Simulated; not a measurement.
# C₆H₉N: single points with varied inputs, part 2 of 2

Gaussian basis; the settings change from run to run. Earlier steps stand in the parts before.

## (7) B97M-V/def2-TZVP

Set apart from the defaults: charge +1, multiplicity 2.

File in.yaml:

```yaml
crystal:
  periodic: [false, false, false]
  atoms:
    - {symbol: C, position_ang: [1.372884, -0.225713, 2.127006]}
    - {symbol: C, position_ang: [0.715155, -0.349863, 0.802719]}
    - {symbol: C, position_ang: [0.852351, -1.285634, -0.189591]}
    - {symbol: C, position_ang: [-0.018800, -0.922850, -1.250317]}
    - {symbol: C, position_ang: [-0.669069, 0.226581, -0.882725]}
    - {symbol: C, position_ang: [-1.682154, 1.046223, -1.592394]}
    - {symbol: N, position_ang: [-0.211113, 0.558684, 0.364463]}
    - {symbol: H, position_ang: [0.650390, -0.247074, 2.949755]}
    - {symbol: H, position_ang: [2.063342, -1.056239, 2.273731]}
    - {symbol: H, position_ang: [1.947864, 0.702090, 2.216643]}
    - {symbol: H, position_ang: [1.510572, -2.140309, -0.153336]}
    - {symbol: H, position_ang: [-0.157163, -1.445412, -2.184569]}
    - {symbol: H, position_ang: [-1.331844, 2.067626, -1.775328]}
    - {symbol: H, position_ang: [-1.906248, 0.596923, -2.559831]}
    - {symbol: H, position_ang: [-2.621773, 1.114574, -1.033989]}
    - {symbol: H, position_ang: [-0.514405, 1.360382, 0.887766]}
basis:
  gaussian: {orbitals: def2-TZVP}
total_charge: 1
magnetization: {spin_polarized: true, initial_magnetization: 1}
hamiltonian: {xc: {name: B97M-V}}
```

Launch:

```sh
dft run in.yaml --threads 2 --pin off --events-out ev --progress --plain --max-ram 22528MiB --backend cuda --devices 0, --max-vram 18GiB
```

The log of the run:

```text
Functional definition: B97M-V
  name "B97M-V"
  cite "Mardirossian & Head-Gordon, J. Chem. Phys. 142, 074111 (2015) doi:10.1063/1.4907719"
  cite "Becke, J. Chem. Phys. 107, 8554 (1997) doi:10.1063/1.475007"
  cite "Vydrov & Van Voorhis, J. Chem. Phys. 133, 244103 (2010) doi:10.1063/1.3521275"
  # Of w^i u^j: cxij and so on, Table III.
  parameter cx00 = 1.000
  parameter cx01 = 1.308
  parameter cx02 = 1.901
  parameter cx10 = 0.416
  parameter cx11 = 3.070
  parameter css00 = 1.000
  parameter css02 = -1.855
  parameter css10 = -5.668
  parameter css32 = -20.497
  parameter css42 = -20.364
  parameter cos00 = 1.000
  parameter cos01 = 1.573
  parameter cos03 = -6.298
  parameter cos10 = 2.535
  parameter cos32 = -6.427
  parameter b = 6.0
  parameter c = 0.01
  gx(w, u) = cx00 + cx01*u + cx02*u^2 + (cx10 + cx11*u)*w
  gss(w, u) = css00 + css02*u^2 + css10*w + (css32*w^3 + css42*w^4)*u^2
  gos(w, u) = cos00 + cos01*u + cos03*u^3 + cos10*w + cos32*w^3*u^2
  exchange = spin_sum(e_x_unif_s*gx(b97_w, b97_u_x))
  correlation = spin_sum(e_c_pw_mod_same_spin*gss(b97_w, b97_u_same))
      + integral(e_c_pw_mod_opposite_spin*gos(b97_w_opposite, b97_u_opposite)) + vv10(b, c)
1631 factors; their error is unknown
mean field evaluation 1: about -7836.1991 eV, gradient 6.2e1 eV
mean field evaluation 2: about -7826.5475 eV, gradient 7.5e1 eV
mean field evaluation 4: about -7854.2422 eV, gradient 6.4e0 eV
mean field evaluation 8: about -7854.3821 eV, gradient 5.9e-1 eV
mean field evaluation 16: about -7854.3831 eV, gradient 2.9e-3 eV
mean field -7854.38312427 eV, -288.6432559250 hartree, gradient 5.5e-5 eV, S^2 0.758645; 1 other end points of the search recorded, 0 dependent functions left out
reference -7854.38319262 eV, -288.6432584365 hartree; 26, 25 occupied and 245, 246 virtual orbitals, 1631 factors
Total energy: -7854.38319262 eV, -288.6432584365 hartree
```

Run time: 8.5 s. Hardware: 1 × H100 (card shared with other runs) with 2 threads of AMD EPYC 7R13, shared host; peak host memory 1.1 GiB.

⟨S²⟩ 0.759.

## (8) SVWN5/ANO-RCC-VTZP

Options: a grid of angular degree 47, high accuracy.

Edit in.yaml of step 7 so:

```diff
@@ -20,5 +20,4 @@
 basis:
-  gaussian: {orbitals: def2-TZVP}
-total_charge: 1
-magnetization: {spin_polarized: true, initial_magnetization: 1}
-hamiltonian: {xc: {name: B97M-V}}
+  gaussian: {orbitals: ANO-RCC-VTZP, final_grid: {core_spheres: 20, valence_spheres: 16, degree: 47}}
+hamiltonian: {xc: {name: SVWN5}}
+accuracy: high
```

Same command.

The log of the run:

```text
Functional definition: SVWN5
  name "SVWN5"
  cite "Dirac, Proc. Camb. Phil. Soc. 26, 376 (1930) doi:10.1017/S0305004100016108"
  cite "Slater, Phys. Rev. 81, 385 (1951) doi:10.1103/PhysRev.81.385"
  cite "Vosko, Wilk & Nusair, Can. J. Phys. 58, 1200 (1980) doi:10.1139/p80-159"
  exchange = slater_x
  correlation = vwn5_c
6494 factors; integrals over basis functions are off by at most 2.9e-9 eV
mean field evaluation 1: about -7772.3588 eV, gradient 9.7e1 eV
mean field evaluation 2: about -7705.8329 eV, gradient 1.7e2 eV
mean field evaluation 4: about -7794.1027 eV, gradient 1.1e1 eV
mean field evaluation 8: about -7794.4019 eV, gradient 3.3e-1 eV
mean field evaluation 16: about -7794.4117 eV, gradient 1.7e-4 eV
mean field -7794.41165761 eV, -286.4393451753 hartree, gradient 5.0e-8 eV, S^2 0.000000; 0 other end points of the search recorded, 0 dependent functions left out
reference -7794.41166411 eV, -286.4393454141 hartree; 26, 26 occupied and 310, 310 virtual orbitals, 6494 factors
Total energy: -7794.41166411 eV, -286.4393454141 hartree
Relativity: scalar
```

Wall time 61 s (1 × H100 (card shared with other runs) with 2 threads of AMD EPYC 7R13, shared host); peak host memory 2.2 GiB.

## (9) SVWN5/def2-SVPD

This run has finite nuclei.

Edit in.yaml of step 8 so:

```diff
@@ -20,4 +20,4 @@
 basis:
-  gaussian: {orbitals: ANO-RCC-VTZP, final_grid: {core_spheres: 20, valence_spheres: 16, degree: 47}}
+  gaussian: {orbitals: def2-SVPD, nuclear_model: gaussian}
 hamiltonian: {xc: {name: SVWN5}}
-accuracy: high
+output: {forces: true}
```

Launch:

```sh
dft run in.yaml --threads 2 --pin off --events-out ev --progress --plain --max-ram 22528MiB --backend cpu
```

The log of the run:

```text
Functional definition: SVWN5
  name "SVWN5"
  cite "Dirac, Proc. Camb. Phil. Soc. 26, 376 (1930) doi:10.1017/S0305004100016108"
  cite "Slater, Phys. Rev. 81, 385 (1951) doi:10.1103/PhysRev.81.385"
  cite "Vosko, Wilk & Nusair, Can. J. Phys. 58, 1200 (1980) doi:10.1139/p80-159"
  exchange = slater_x
  correlation = vwn5_c
1765 factors; their error is unknown
mean field evaluation 1: about -7765.2293 eV, gradient 8.3e1 eV
mean field evaluation 2: about -7739.1761 eV, gradient 1.3e2 eV
mean field evaluation 4: about -7782.7271 eV, gradient 1.1e1 eV
mean field evaluation 8: about -7782.9952 eV, gradient 3.6e-1 eV
mean field evaluation 16: about -7782.8817 eV, gradient 3.1e-4 eV
mean field -7782.88166694 eV, -286.0156258332 hartree, gradient 4.2e-5 eV, S^2 0.000000; 0 other end points of the search recorded, 0 dependent functions left out
the calculation of the forces begins
reference -7782.88171495 eV, -286.0156275979 hartree; 26, 26 occupied and 186, 186 virtual orbitals, 1765 factors
Total energy: -7782.88171495 eV, -286.0156275979 hartree
Atom 0 at     1.372884    -0.225713     2.127006 Å, force    -0.348203    -0.035578    -0.661761 eV/Å
Atom 1 at     0.715155    -0.349863     0.802719 Å, force     0.089259     0.299421     0.551797 eV/Å
Atom 2 at     0.852351    -1.285634    -0.189591 Å, force    -0.263587     0.113142    -0.314902 eV/Å
Atom 3 at    -0.018800    -0.922850    -1.250317 Å, force     0.259637    -0.104141     0.321233 eV/Å
Atom 4 at    -0.669069     0.226581    -0.882725 Å, force    -0.390502     0.499081    -0.031785 eV/Å
Atom 5 at    -1.682154     1.046223    -1.592394 Å, force     0.510145    -0.392692     0.382843 eV/Å
Atom 6 at    -0.211113     0.558684     0.364463 Å, force     0.189139    -0.500303    -0.326304 eV/Å
Atom 7 at     0.650390    -0.247074     2.949755 Å, force    -0.350459    -0.008005     0.416879 eV/Å
Atom 8 at     2.063342    -1.056239     2.273731 Å, force     0.348411    -0.419673     0.071917 eV/Å
Atom 9 at     1.947864     0.702090     2.216643 Å, force     0.287432     0.459209     0.056534 eV/Å
Atom 10 at     1.510572    -2.140309    -0.153336 Å, force     0.407258    -0.520096     0.033023 eV/Å
Atom 11 at    -0.157163    -1.445412    -2.184569 Å, force    -0.093312    -0.312270    -0.575450 eV/Å
Atom 12 at    -1.331844     2.067626    -1.775328 Å, force     0.162961     0.511144    -0.094616 eV/Å
Atom 13 at    -1.906248     0.596923    -2.559831 Å, force    -0.111299    -0.228058    -0.488341 eV/Å
Atom 14 at    -2.621773     1.114574    -1.033989 Å, force    -0.471346     0.042039     0.269708 eV/Å
Atom 15 at    -0.514405     1.360382     0.887766 Å, force    -0.225533     0.596780     0.389224 eV/Å
Dipole moment:    -0.125699     0.332825     0.217070 e Å
```

Wall time 3.3 s (2 threads of AMD EPYC 7R13, shared host); peak memory 0.32 GiB.

Largest force 0.749 eV/Å, dipole 2.00 D.

## (10) HF/cc-pVTZ

Set apart from the defaults: multiplicity 3, a grid of angular degree 23.

Edit in.yaml of step 9 so:

```diff
@@ -20,4 +20,5 @@
 basis:
-  gaussian: {orbitals: def2-SVPD, nuclear_model: gaussian}
-hamiltonian: {xc: {name: SVWN5}}
+  gaussian: {orbitals: cc-pVTZ, final_grid: {core_spheres: 8, valence_spheres: 7, degree: 23}}
+magnetization: {spin_polarized: true, initial_magnetization: 2}
+hamiltonian: {xc: {name: HF}}
 output: {forces: true}
```

Launch:

```sh
dft run in.yaml --threads 2 --pin off --events-out ev --progress --plain --max-ram 22528MiB --backend cuda --devices 0, --max-vram 18GiB
```

The log of the run:

```text
Functional definition: HF
  name "HF"
  cite "Fock, Z. Phys. 61, 126 (1930) doi:10.1007/BF01340294"
  parent pbe
  exchange = exact_x
  correlation = 0
2061 factors; their error is unknown
mean field evaluation 1: about -7800.0729 eV, gradient 3.0e1 eV
mean field evaluation 2: about -7804.6729 eV, gradient 1.2e1 eV
mean field evaluation 4: about -7805.5884 eV, gradient 1.4e0 eV
mean field evaluation 8: about -7805.6266 eV, gradient 1.0e-1 eV
mean field evaluation 16: about -7805.6851 eV, gradient 4.4e-3 eV
mean field evaluation 32: about -7805.8720 eV, gradient 1.7e-5 eV
mean field -7805.87200708 eV, -286.8605052499 hartree, gradient 1.7e-5 eV, S^2 2.195301; 0 other end points of the search recorded, 0 dependent functions left out
the calculation of the forces begins
reference -7805.87200708 eV, -286.8605052499 hartree; 27, 25 occupied and 309, 311 virtual orbitals, 2061 factors
Total energy: -7805.87200708 eV, -286.8605052499 hartree
Atom 0 at     1.372884    -0.225713     2.127006 Å, force     0.060891    -0.237207    -0.205587 eV/Å
Atom 1 at     0.715155    -0.349863     0.802719 Å, force     0.720382     3.420233     5.822771 eV/Å
Atom 2 at     0.852351    -1.285634    -0.189591 Å, force    -0.084162    -4.677109    -6.332190 eV/Å
Atom 3 at    -0.018800    -0.922850    -1.250317 Å, force     1.511333    -1.882559     0.187304 eV/Å
Atom 4 at    -0.669069     0.226581    -0.882725 Å, force    -0.989211     0.331256    -1.299099 eV/Å
Atom 5 at    -1.682154     1.046223    -1.592394 Å, force    -0.183239    -0.040489    -0.374774 eV/Å
Atom 6 at    -0.211113     0.558684     0.364463 Å, force    -1.258088     3.262363     2.059091 eV/Å
Atom 7 at     0.650390    -0.247074     2.949755 Å, force     0.107023     0.063994    -0.047747 eV/Å
Atom 8 at     2.063342    -1.056239     2.273731 Å, force    -0.139606     0.216208     0.030619 eV/Å
Atom 9 at     1.947864     0.702090     2.216643 Å, force    -0.083348    -0.075273     0.067238 eV/Å
Atom 10 at     1.510572    -2.140309    -0.153336 Å, force    -0.290000     0.286409    -0.134280 eV/Å
Atom 11 at    -0.157163    -1.445412    -2.184569 Å, force     0.099500     0.131078     0.350795 eV/Å
Atom 12 at    -1.331844     2.067626    -1.775328 Å, force    -0.043976    -0.222102     0.142716 eV/Å
Atom 13 at    -1.906248     0.596923    -2.559831 Å, force     0.036735     0.145136     0.246820 eV/Å
Atom 14 at    -2.621773     1.114574    -1.033989 Å, force     0.266042     0.003706    -0.035452 eV/Å
Atom 15 at    -0.514405     1.360382     0.887766 Å, force     0.269723    -0.725644    -0.478224 eV/Å
Dipole moment:    -0.106956     0.175648     0.043530 e Å
```

Wall time 5 s (1 × H100 (card shared with other runs) with 2 threads of AMD EPYC 7R13, shared host); peak host memory 0.98 GiB.

Largest force 7.873 eV/Å, dipole 1.01 D, ⟨S²⟩ 2.195. The spin excess of 0.20 shows a contaminated determinant.

## (11) The runs in one table

```csv
level,charge,multiplicity,geometry,functions,energy (eV),time
MP2/6-31G*,0,1,relaxed,123,-7832.100,1.6 s
SPW92/STO-3G,0,1,relaxed,44,-7690.526,2.5 s
B97M-V/cc-pVTZ-DK,0,1,scaled,336,-7864.032,12 s
SPW92/aug-pcseg-2,0,1,relaxed,529,-7793.634,4.5 s
B3LYP/6-31G*,-1,2,scaled,123,-7841.005,42 s
B97M-V/def2-TZVP,1,2,relaxed,271,-7854.383,8.5 s
SVWN5/ANO-RCC-VTZP,0,1,relaxed,336,-7794.412,61 s
SVWN5/def2-SVPD,0,1,relaxed,212,-7782.882,3.3 s
HF/cc-pVTZ,0,3,relaxed,336,-7805.872,5 s
```

## (12) Summary of results

The summary covers parts 1 to 2.

```
                                         quantity                     value
                                             runs                         9
                                         quickest         MP2/6-31G*, 1.6 s
                                          slowest  SVWN5/ANO-RCC-VTZP, 61 s
spread of total energies, same state and geometry                  141.6 eV
                  dipole, same state and geometry            1.99 to 2.19 D
```

SVWN5/ANO-RCC-VTZP took 39 times as long as MP2/6-31G*. The jobs differ in tasks and options as well as level. The totals spread over 142 eV; they can't be compared across methods or bases. At the PBE0-D4/def2-TZVP geometry and in the same state, runs without warnings or point charges leave forces up to 2.23 eV/Å (SPW92/STO-3G). At that geometry and state the dipole changes by 10 % between the lowest and highest value.
